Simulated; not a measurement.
# Fe: response to strain

Aim: deform Fe (equal xx and yy strain of -2 %) and compute stress, forces and field gradients with LAPW, PAW and all-electron datasets made for the crystal.

Computed with an electronic-structure code (DFT PBE, scalar-relativistic, unless a step's input says otherwise).

## 1. The system as given

It takes space group P6_3/mmc (No. 194, hexagonal). The conventional cell has a = 2.434 Å, b = 2.434 Å, c = 3.842 Å, α = 90.00°, β = 90.00°, γ = 120.00°. Fe (site symmetry -6m2) is surrounded by 12 Fe at 2.38 to 2.43 Å.

Structure file:

```
CELL_PARAMETERS angstrom
2.43416 0.00000 0.00000
-1.21708 2.10804 0.00000
0.00000 0.00000 3.84193
ATOMIC_POSITIONS crystal
Fe 0.33333 0.66667 0.25000
Fe 0.66667 0.33333 0.75000
```

Atoms are numbered in the order of the input: Fe1, Fe2.

## 2. After the deformation

Space group P6_3/mmc before, P6_3/mmc after.

## 3. All-electron LAPW

Input file input.yaml:

```yaml
crystal:
  lattice:
    - [2.3854744336, 0.0, 0.0]
    - [-1.1927372168, 2.0658814596, 0.0]
    - [0.0, 0.0, 3.84193447]
  atoms:
    - { symbol: Fe, position: [0.3333333333, 0.6666666667, 0.25] }
    - { symbol: Fe, position: [0.6666666667, 0.3333333333, 0.75] }
kpoints:
  mp_grid: { grid: [17, 17, 10] }
  band_path:
    path:
      - [0.0, 0.0, 0.0]
      - [0.5, 0.0, 0.0]
      - [0.3333333333, 0.3333333333, 0.0]
      - [0.0, 0.0, 0.0]
      - [0.0, 0.0, 0.5]
      - [0.5, 0.0, 0.5]
      - [0.3333333333, 0.3333333333, 0.5]
      - [0.0, 0.0, 0.5]
      - [0.5, 0.0, 0.5]
    npoints: 5
scf:
  occupations: { method: fermi_dirac, width: 0.08 }
hamiltonian:
  xc: pbe
  pseudopotentials: { kind: all_electron, lapw: { basis_error: 0.00025 } }
output:
  forces: true
  stress: true
  eigenvalues: true
```

Command:

```console
$ dft run input.yaml --threads 1 --pin off --max-ram 3072MiB --backend cpu --events-out ev --progress --plain --runs-dir out
```

Standard output, shortened:

```text
LAPW: plane waves up to 10.212 Å⁻¹, error target 2.5e-4 eV per atom; small_component_spin mean_spin; Fe in spheres of 1.182 Å, 16 of its electrons in bands, Dirac shells []
[...]
Pseudopotentials: kind: all_electron
Pseudopotential: Fe, LAPW, valence charge 16, Koelling and Harmon's equation, gaussian nucleus
Functional definition: PBE
[...]
Crystal: 2 atoms, lattice volume = 18.933 Å³
Basis set: ecut = 397.31209033685417 eV, 325 PW (Γ), exchange–correlation at level 2
Bands: 20, of which v1, the nominal top of the filled ones, is band 16 counted from 1 (15 counted from 0)
Symmetry: 24 space group operations
Space group: P63/mmc (ITA 194), of the structure as read, at distance tolerance 2.7e-5 Å
k-points: 198 of 2890
[...]
SCF iter   1: F=—  HF=-69268.395562 eV  |F-HF|=—  |Δ(HF+E_count)|=         —  Δρ=2.94e-2  dr2=5.95e-2  ethr=1.85e-4  ⟨swp⟩=3.3  Hψ=56400  notcnv=0
[...]
SCF iter   6: F=-69267.956990 eV  HF=-69267.956990 eV  |F-HF|=4.04e-8  |Δ(HF+E_count)|=   6.48e-7  Δρ=8.48e-6  dr2=8.51e-9  ethr=2.01e-9  ⟨swp⟩=2.0  Hψ=12738  notcnv=0
[...]
NSCF: frozen V_eff on 41 k-points
SCF converged after 6 iterations
Free energy (F): -69267.956990 eV
[...]
E sigma→0 (E₀):  -69267.931754 eV
Entropy (-TS):   -0.050472 eV (-25.236 meV/atom)
Fermi energy:    23.171467 eV
[...]
--- Forces (eV/Å), atoms counted from 1 ---
  atom   1  Fe    -0.00000000     0.00000000     0.00000000
  atom   2  Fe    -0.00000000    -0.00000000    -0.00000000
[...]
--- Stress (GPa, compression-positive) ---
       28.795962       0.000000      -0.000000
        0.000000      28.795962       0.000000
       -0.000000       0.000000      19.417245
  P = ⅓ Tr σ = 25.6697 GPa (256.697 kbar)
--- Band table (eV; the first three rows and the last of 198) ---
  k-point 0: bands = ["-64.1942", "-64.0238", "-30.5995", "-29.9075", "-29.9075", "-29.7967", "-29.7967", "-29.7942", "13.7194", "17.7183", "21.3297", "21.3297", "21.3342", "21.8245", "21.8245", "22.3289", "22.3289", "23.3939", "23.9751", "23.9751", "32.4127", "45.2238", "48.8807", "49.0437"]
[...]
```

It took 33 s on 1 thread of Intel Xeon Platinum 8488C (Sapphire Rapids), shared host; peak memory 0.73 GiB.

Read from it: pressure 25.67 GPa; no gap.

## 4. PAW with frozen cores

Input file input.yaml:

```yaml
crystal:
  lattice:
    - [2.3854744336, 0.0, 0.0]
    - [-1.1927372168, 2.0658814596, 0.0]
    - [0.0, 0.0, 3.84193447]
  atoms:
    - { symbol: Fe, position: [0.3333333333, 0.6666666667, 0.25] }
    - { symbol: Fe, position: [0.6666666667, 0.3333333333, 0.75] }
kpoints:
  mp_grid: { grid: [17, 17, 10] }
scf:
  occupations: { method: fermi_dirac, width: 0.08 }
hamiltonian:
  xc: pbe
  pseudopotentials: { kind: paw }
output:
  forces: true
  stress: true
  eigenvalues: true
  efg: { contact_densities: true }
```

Command:

```console
$ dft run input.yaml --threads 1 --pin off --max-ram 3072MiB --backend cpu --events-out ev --progress --plain --runs-dir out
```

Standard output, shortened:

```text
[...]
Pseudopotentials: kind: paw
Pseudopotential: Fe, paw, valence charge 16, recommended cutoff 420 eV (normal)
[... 1 set-up line as earlier in the session ...]
[...]
Crystal: 2 atoms, lattice volume = 18.933 Å³
Basis set: ecut = 420 eV, 373 PW (Γ), exchange–correlation on 32×32×54 points (8 copies of the dense FFT grid, shifted against one another)
Bands: 20, of which v1, the nominal top of the filled ones, is band 16 counted from 1 (15 counted from 0)
[... 2 set-up lines as earlier in the session ...]
k-points: 198 of 2890
[...]
SCF iter   1: F=—  HF=-8960.723243 eV  |F-HF|=—  |Δ(HF+E_count)|=         —  Δρ=7.21e-3  dr2=4.32e-3  ethr=1.77e-3  ⟨swp⟩=5.3  Hψ=33760  notcnv=0  defer=102
[...]
Free energy (F): -8960.723269 eV
[...]
E sigma→0 (E₀):  -8960.698061 eV
Entropy (-TS):   -0.050417 eV (-25.208 meV/atom)
Fermi energy:    23.027435 eV
[...]
--- Forces (eV/Å), atoms counted from 1 ---
  atom   1  Fe     0.00000000     0.00000000     0.00000000
  atom   2  Fe    -0.00000000    -0.00000000    -0.00000000
[...]
--- Stress (GPa, compression-positive) ---
       28.945282       0.000000      -0.000000
        0.000000      28.945282       0.000000
       -0.000000       0.000000      19.597309
  P = ⅓ Tr σ = 25.8293 GPa (258.293 kbar)
--- PAW observables at the nuclei: V_zz in 10²¹ V/m², potentials from the cell's mean, atoms counted from 1 ---
  atom   1  Fe V_zz =    -0.161879   η = 0.0000   by run symmetry: allowed
            electrostatic potential = -3217.128088 V   contact ρ = 100587.445956 e/Å³
  atom   2  Fe V_zz =    -0.161879   η = 0.0000   by run symmetry: allowed
            electrostatic potential = -3217.128088 V   contact ρ = 100587.445956 e/Å³
--- Band table (eV; the first three rows and the last of 198) ---
[... band rows left out ...]
[...]
```

It took 4.3 s on 1 thread of Intel Xeon Platinum 8488C (Sapphire Rapids), shared host; peak memory 0.43 GiB.

In short: pressure 25.83 GPa; no gap; Vzz Fe1 -0.16 (η = 0.00) (10²¹ V/m²).

## 5. All-electron PAW on datasets made for the crystal

Changes to input.yaml since step 4:

```diff
@@ -14,3 +14,3 @@
   xc: pbe
-  pseudopotentials: { kind: paw }
+  pseudopotentials: { kind: all_electron, datasets: crystal }
 output:
```

Command:

```console
$ dft run input.yaml --threads 1 --pin off --max-ram 3072MiB --backend cpu --events-out ev --progress --plain --runs-dir out
```

Standard output, shortened:

```text
[...]
band count auto-derived: 13 (N_el = 16.0; filled up to band 8; 12 by the electrons, moments and atoms)
[...]
[... 1 set-up line as earlier in the session ...]
Pseudopotential: Fe, paw, valence charge 16, recommended cutoff 360 eV (normal), Koelling and Harmon's equation, gaussian nucleus
[... 1 set-up line as earlier in the session ...]
[...]
Crystal: 2 atoms, lattice volume = 18.933 Å³
Basis set: ecut = 360 eV, 299 PW (Γ), exchange–correlation on 30×30×48 points (8 copies of the dense FFT grid, shifted against one another)
Bands: 13, of which v1, the nominal top of the filled ones, is band 8 counted from 1 (7 counted from 0)
[... 2 set-up lines as earlier in the session ...]
k-points: 198 of 2890
[...]
       -0.000000       0.000000      19.417160
  P = ⅓ Tr σ = 25.6712 GPa (256.712 kbar)
  It holds what live shells' own plane waves past their cutoff add
--- PAW observables at the nuclei: V_zz in 10²¹ V/m², potentials from the cell's mean, atoms counted from 1 ---
  atom   1  Fe V_zz =    -0.153669   η = 0.0000   by run symmetry: allowed
            electrostatic potential = -3217.085880 V   contact ρ = 100649.531560 e/Å³
  atom   2  Fe V_zz =    -0.153669   η = 0.0000   by run symmetry: allowed
            electrostatic potential = -3217.085880 V   contact ρ = 100649.531560 e/Å³
--- Band table (eV; the first three rows and the last of 198) ---
  k-point 0: bands = ["13.7194", "17.7183", "21.3297", "21.3297", "21.3342", "21.8245", "21.8245", "22.3289", "22.3289", "23.3938", "23.9750", "23.9750", "32.4127"]
[...]
  guard bands above this table: 0 of the run's 13 bands, where the rule asks 2: the bands that hold charge and the lowest empty level above them stay in the table. A level can be missing at the table's top as with no guard band: raise scf.n_extra_bands
```

Run time: 22 s. Hardware: 1 thread of Intel Xeon Platinum 8488C (Sapphire Rapids), shared host; peak memory 0.62 GiB.

Read from it: pressure 25.67 GPa; Vzz Fe1 -0.15 (η = 0.00) (10²¹ V/m²).

## 6. Side by side

Stress (GPa, compression positive):

| method | xx | yy | zz | yz | xz | xy |
| --- | --- | --- | --- | --- | --- | --- |
| LAPW | 28.80 | 28.80 | 19.42 | 0.00 | 0.00 | 0.00 |
| PAW | 28.95 | 28.95 | 19.60 | 0.00 | 0.00 | 0.00 |
| crystal datasets | 28.80 | 28.80 | 19.42 | 0.00 | 0.00 | 0.00 |

| method | pressure (GPa) | Vzz Fe1 (10²¹ V/m²) | SCF cycles, all passes |
| --- | --- | --- | --- |
| LAPW | 25.67 | – | 6 |
| PAW | 25.83 | -0.16 | 6 |
| crystal datasets | 25.67 | -0.15 | 8 |

## 7. What came out

```
                                 quantity                                              value
                                 pressure  LAPW 25.67, PAW 25.83, crystal datasets 25.67 GPa
largest shear or deviatoric stress (LAPW)                                           6.25 GPa
```

**Reading.** The largest part of the stress beyond the pressure is 6.25 GPa in size, in the zz component; the atoms are carried along and not relaxed. No run of the undeformed cell stands beside it, so the pressure holds what the given cell had before the change. PAW: stress within 0.18 GPa of LAPW. Crystal datasets: stress within 0.01 GPa of LAPW. Spin polarisation is left out here, though a magnetic state may lie well lower.

